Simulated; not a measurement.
# ZrN: response to strain

ZrN is deformed so: z strained by +2 % at fixed volume. What stress and forces result, by LAPW, PAW and all-electron datasets made for the crystal?

Program: an electronic-structure code. Level of theory: DFT PBE, scalar-relativistic. These are calculated values, not measurements.

### 1 Starting point

It takes space group Fm-3m (No. 225, cubic). The conventional cell has a = 4.568 Å, b = 4.568 Å, c = 4.568 Å, α = 90.00°, β = 90.00°, γ = 90.00°. Zr (site symmetry m-3m) is surrounded by 6 N at 2.28 Å. Around N (site symmetry m-3m) lie 6 Zr at 2.28 Å.

As a file:

```
Zr N
1.0
     0.00000    2.28423    2.28423
     2.28423    0.00000    2.28423
     2.28423    2.28423    0.00000
Zr N
1 1
Direct
  0.00000 0.00000 0.00000
  0.50000 0.50000 0.50000
```

Atoms are numbered in the order of the input: Zr1, N2.

### 2 The deformed structure

Space group Fm-3m before, I4/mmm after.

### 3 All-electron LAPW

The input, input.yaml:

```yaml
crystal:
  lattice:
    - [0.0, 2.2617247222, 2.3299146]
    - [2.2617247222, 0.0, 2.3299146]
    - [2.2617247222, 2.2617247222, 0.0]
  atoms:
    - { symbol: Zr, position: [0.0, 0.0, 0.0] }
    - { symbol: "N", position: [0.5, 0.5, 0.5] }
kpoints:
  mp_grid: { grid: [9, 9, 9] }
scf:
  occupations: { method: fermi_dirac, width: 0.01 }
hamiltonian:
  xc: pbe
  pseudopotentials: { kind: all_electron, lapw: { basis_error: 0.00025 } }
output:
  forces: true
  stress: true
  eigenvalues: true
```

The program printed, shortened:

```text
LAPW: plane waves up to 9.382 Å⁻¹, error target 2.5e-4 eV per atom; small_component_spin mean_spin; N in spheres of 1.047 Å, 7 of its electrons in bands, Dirac shells []; Zr in spheres of 1.215 Å, 30 of its electrons in bands, Dirac shells []
[...]
Pseudopotentials: kind: all_electron
Pseudopotential: Zr, LAPW, valence charge 30, Koelling and Harmon's equation, gaussian nucleus
Pseudopotential: N, LAPW, valence charge 7, Koelling and Harmon's equation, gaussian nucleus
Functional definition: PBE
[...]
Crystal: 2 atoms, lattice volume = 23.837 Å³
Basis set: ecut = 335.38022948798124 eV, 331 PW (Γ), exchange–correlation at level 2
Bands: 23, of which v1, the nominal top of the filled ones, is band 19 counted from 1 (18 counted from 0)
Symmetry: 16 space group operations
Space group: I4/mmm (ITA 139), of the structure as read, at distance tolerance 2.9e-5 Å
k-points: 75 of 729
[...]
SCF iter   1: F=—  HF=-99422.723719 eV  |F-HF|=—  |Δ(HF+E_count)|=         —  Δρ=1.18e-1  dr2=4.43e0  ethr=1.20e-2  ⟨swp⟩=2.0  Hψ=11557  notcnv=0
[...]
the basis was enlarged: its passes take 298.9 KiB over the memory plan, 1 of 1 planned eigensolver slots
[...]
SCF iter   9: F=-99420.699946 eV  HF=-99420.699946 eV  |F-HF|=3.26e-8  |Δ(HF+E_count)|=   5.20e-8  Δρ=1.61e-5  dr2=7.20e-8  ethr=3.15e-9  ⟨swp⟩=2.0  Hψ=5162  notcnv=0
[...]
SCF converged after 9 iterations
Free energy (F): -99420.699946 eV
[...]
E sigma→0 (E₀):  -99420.699728 eV
Entropy (-TS):   -0.000437 eV (-0.219 meV/atom)
Fermi energy:    19.674089 eV
[...]
--- Forces (eV/Å), atoms counted from 1 ---
  atom   1  Zr     0.00000000     0.00000000     0.00000000
  atom   2  N      0.00000000     0.00000000     0.00000000
[...]
--- Stress (GPa, compression-positive) ---
        9.086560       0.000000       0.000000
        0.000000       9.086560       0.000000
        0.000000       0.000000      -3.287904
  P = ⅓ Tr σ = 4.9617 GPa (49.617 kbar)
--- Band table (eV; the first three rows and the last of 75) ---
  k-point 0: bands = ["-379.6503", "-357.6985", "-292.5398", "-292.5272", "-292.5272", "-149.6989", "-149.6927", "-149.6927", "-149.6865", "-149.6835", "-29.8967", "-7.5271", "-7.5016", "-7.5016", "3.3243", "16.8840", "17.0288", "17.0288", "19.0518", "19.3576", "19.3576", "20.9258", "21.4530"]
[...]
```

It took 13 s on 1 thread, shared host.

Result: pressure 4.96 GPa; no gap.

### 4 PAW with frozen cores

input.yaml, as its differences from that of step 3:

```diff
@@ -14,3 +14,3 @@
   xc: pbe
-  pseudopotentials: { kind: all_electron, lapw: { basis_error: 0.00025 } }
+  pseudopotentials: { kind: paw }
 output:
@@ -19 +19,2 @@
   eigenvalues: true
+  efg: { contact_densities: true }
```

The program printed, shortened:

```text
Zr: output.efg is read without spin–orbit coupling, which moves field gradients at and beside such atoms by some per cent and up to a factor of two; PAW files take it under magnetization.noncollinear and magnetization.spin_orbit
[...]
Pseudopotentials: kind: paw
Pseudopotential: Zr, paw, valence charge 12, recommended cutoff 420 eV (normal)
Pseudopotential: N, paw, valence charge 5, recommended cutoff 420 eV (normal)
Functional definition: PBE
[...]
Crystal: 2 atoms, lattice volume = 23.837 Å³
Basis set: ecut = 420 eV, 475 PW (Γ), exchange–correlation on 48×48×48 points (8 copies of the dense FFT grid, shifted against one another)
Bands: 13, of which v1, the nominal top of the filled ones, is band 9 counted from 1 (8 counted from 0)
Symmetry: 16 space group operations
Space group: I4/mmm (ITA 139), of the structure as read, at distance tolerance 2.9e-5 Å
k-points: 75 of 729
[...]
Fermi energy:    17.904500 eV
[...]
--- Forces (eV/Å), atoms counted from 1 ---
  atom   1  Zr    -0.00000000     0.00000000     0.00000000
  atom   2  N      0.00000000     0.00000000     0.00000000
[...]
--- Stress (GPa, compression-positive) ---
        9.046747       0.000000       0.000000
        0.000000       9.046747       0.000000
        0.000000       0.000000      -3.341154
  P = ⅓ Tr σ = 4.9174 GPa (49.174 kbar)
--- PAW observables at the nuclei: V_zz in 10²¹ V/m², potentials from the cell's mean, atoms counted from 1 ---
  atom   1  Zr V_zz =    +5.351558   η = 0.0000   by run symmetry: allowed
            electrostatic potential = -5931.637187 V   contact ρ = 490515.439197 e/Å³
  atom   2  N  V_zz =    +1.009946   η = 0.0000   by run symmetry: allowed
            electrostatic potential = -524.107723 V   contact ρ = 1414.921052 e/Å³
--- Band table (eV; the first three rows and the last of 75) ---
  k-point 0: bands = ["-31.6680", "-9.2977", "-9.2722", "-9.2722", "1.5516", "15.1140", "15.2583", "15.2583", "17.2829", "17.5886", "17.5886", "19.1574", "19.6858"]
[...]
```

It took 2.3 s on 1 thread, shared host.

Result: pressure 4.92 GPa; no gap; Vzz Zr1 5.35 (η = 0.00), N2 1.01 (η = 0.00) (10²¹ V/m²).

### 5 All-electron PAW on datasets made for the crystal

input.yaml, as its differences from that of step 4:

```diff
@@ -14,3 +14,3 @@
   xc: pbe
-  pseudopotentials: { kind: paw }
+  pseudopotentials: { kind: all_electron, datasets: crystal }
 output:
```

The program printed, shortened:

```text
[...]
band count auto-derived: 15 (N_el = 17.0; filled up to band 9; 13 by the electrons, moments and atoms)
Zr: output.efg is read without spin–orbit coupling, which moves field gradients at and beside such atoms by some per cent and up to a factor of two; PAW files take it under magnetization.noncollinear and magnetization.spin_orbit
[...]
Pseudopotentials: kind: all_electron
Pseudopotential: Zr, paw, valence charge 12, recommended cutoff 320 eV (normal), Koelling and Harmon's equation, gaussian nucleus
Pseudopotential: N, paw, valence charge 5, recommended cutoff 320 eV (normal), Koelling and Harmon's equation, gaussian nucleus
Functional definition: PBE
[...]
Crystal: 2 atoms, lattice volume = 23.837 Å³
Basis set: ecut = 320 eV, 315 PW (Γ), exchange–correlation on 40×40×40 points (8 copies of the dense FFT grid, shifted against one another)
[...]
--- Forces (eV/Å), atoms counted from 1 ---
  atom   1  Zr    -0.00000000     0.00000000     0.00000000
  atom   2  N      0.00000000     0.00000000     0.00000000
[...]
--- Stress (GPa, compression-positive) ---
        9.085403       0.000000       0.000000
        0.000000       9.085403       0.000000
        0.000000      -0.000000      -3.286332
  P = ⅓ Tr σ = 4.9615 GPa (49.615 kbar)
--- PAW observables at the nuclei: V_zz in 10²¹ V/m², potentials from the cell's mean, atoms counted from 1 ---
  atom   1  Zr V_zz =    +5.343841   η = 0.0000   by run symmetry: allowed
            electrostatic potential = -5931.593569 V   contact ρ = 490582.297174 e/Å³
  atom   2  N  V_zz =    +1.003106   η = 0.0000   by run symmetry: allowed
            electrostatic potential = -524.156339 V   contact ρ = 1415.183202 e/Å³
--- Band table (eV; the first three rows and the last of 75) ---
  k-point 0: bands = ["-29.8966", "-7.5269", "-7.5016", "-7.5016", "3.3242", "16.8839", "17.0286", "17.0286", "19.0518", "19.3577", "19.3577", "20.9258", "21.4528"]
[...]
```

Wall time 5.5 s (1 thread, shared host).

In short: pressure 4.96 GPa; no gap; Vzz Zr1 5.34 (η = 0.00), N2 1.00 (η = 0.00) (10²¹ V/m²).

### 6 Stress and forces compared

Stress (GPa, compression positive):

```csv
method,xx,yy,zz,yz,xz,xy
LAPW,9.09,9.09,-3.29,0.00,0.00,0.00
PAW,9.05,9.05,-3.34,0.00,0.00,0.00
crystal datasets,9.09,9.09,-3.29,0.00,0.00,0.00
```

| method | pressure (GPa) | Vzz Zr1 (10²¹ V/m²) | Vzz N2 (10²¹ V/m²) | SCF cycles, all passes | time |
| --- | --- | --- | --- | --- | --- |
| LAPW | 4.96 | – | – | 9 | 13 s |
| PAW | 4.92 | 5.35 | 1.01 | 6 | 2.3 s |
| crystal datasets | 4.96 | 5.34 | 1.00 | 8 | 5.5 s |

### 7 Outcome

| quantity | value |
| --- | --- |
| pressure | LAPW 4.96, PAW 4.92, crystal datasets 4.96 GPa |
| largest shear or deviatoric stress (LAPW) | 8.25 GPa |

The largest part of the stress beyond the pressure is 8.25 GPa in size, in the zz component; the atoms are carried along and not relaxed. No run of the undeformed cell stands beside it, so the pressure holds what the given cell had before the change. PAW: stress within 0.05 GPa of LAPW. Crystal datasets: stress within 0.01 GPa of LAPW. 
